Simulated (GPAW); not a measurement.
A run of GPAW 26.7.0 is set up as follows.

The input run.py:

```python
from ase import Atoms
from ase.dft.bandgap import bandgap
from ase.io import write
from ase.units import GPa
from gpaw import GPAW, PW

atoms = Atoms(['Ta', 'Zr', 'C', 'C'],
              cell=[[1.6162758821, 0.9331573156, 5.3064719008],
                    [-1.6162758821, 0.9331573156, 5.3064719008],
                    [0.0, -1.8663146312, 5.3064719008]],
              scaled_positions=[[0.5, 0.5, 0.5],
                                [0.0, 0.0, 0.0],
                                [0.24527677, 0.24527677, 0.24527677],
                                [0.75472323, 0.75472323, 0.75472323]],
              pbc=True)

calc = GPAW(mode=PW(600),
            xc='LDA',
            kpts={'size': (8, 8, 8), 'gamma': True},
            occupations={'name': 'fermi-dirac', 'width': 0.05},
            nbands=32,
            maxiter=120,
            txt='gpaw.txt')
atoms.calc = calc
energy = atoms.get_potential_energy()
forces = atoms.get_forces()
stress = atoms.get_stress()
calc.write('gs.gpw')
write('result.traj', atoms)
print(f'Energy: {energy:.6f} eV')
print('Forces (eV/A):')
print(forces.round(4))
print('Stress (GPa):', (stress / GPa).round(3))
print('Fermi level:', round(calc.get_fermi_level(), 4), 'eV')
print(f'Gap: {bandgap(calc)[0]:.4f} eV, direct: {bandgap(calc, direct=True)[0]:.4f} eV')
```

Potentials or basis: the program's PAW data sets (release 1.2.1) made for this functional, pw.

Command:

```console
$ OMP_NUM_THREADS=1 python run.py
```

Problem. Estimate the largest force.

Solution. 0.028 eV/Å.

Problem. Estimate the band gap on the k mesh.

Solution. None (metal or under the smearing width).

Forces in eV/Å, atoms in the order of the input:
```
Ta   0.000  0.000  0.000
Zr   0.000  0.000  0.000
C    0.000  0.000  0.028
C    0.000  0.000 -0.028
```

Caveat: the cutoff is short for stress and forces, so pressures can be off by a GPa or more; the program warned that so skewed a cell can give wrong results. Spin-orbit coupling is left out, which matters for the levels of Ta.

Timing: a run of the LDA single point behind this (4 atoms in its input) needed 1.7 min on one thread of AMD EPYC 7R43 (Zen 3). The host was shared with other jobs.
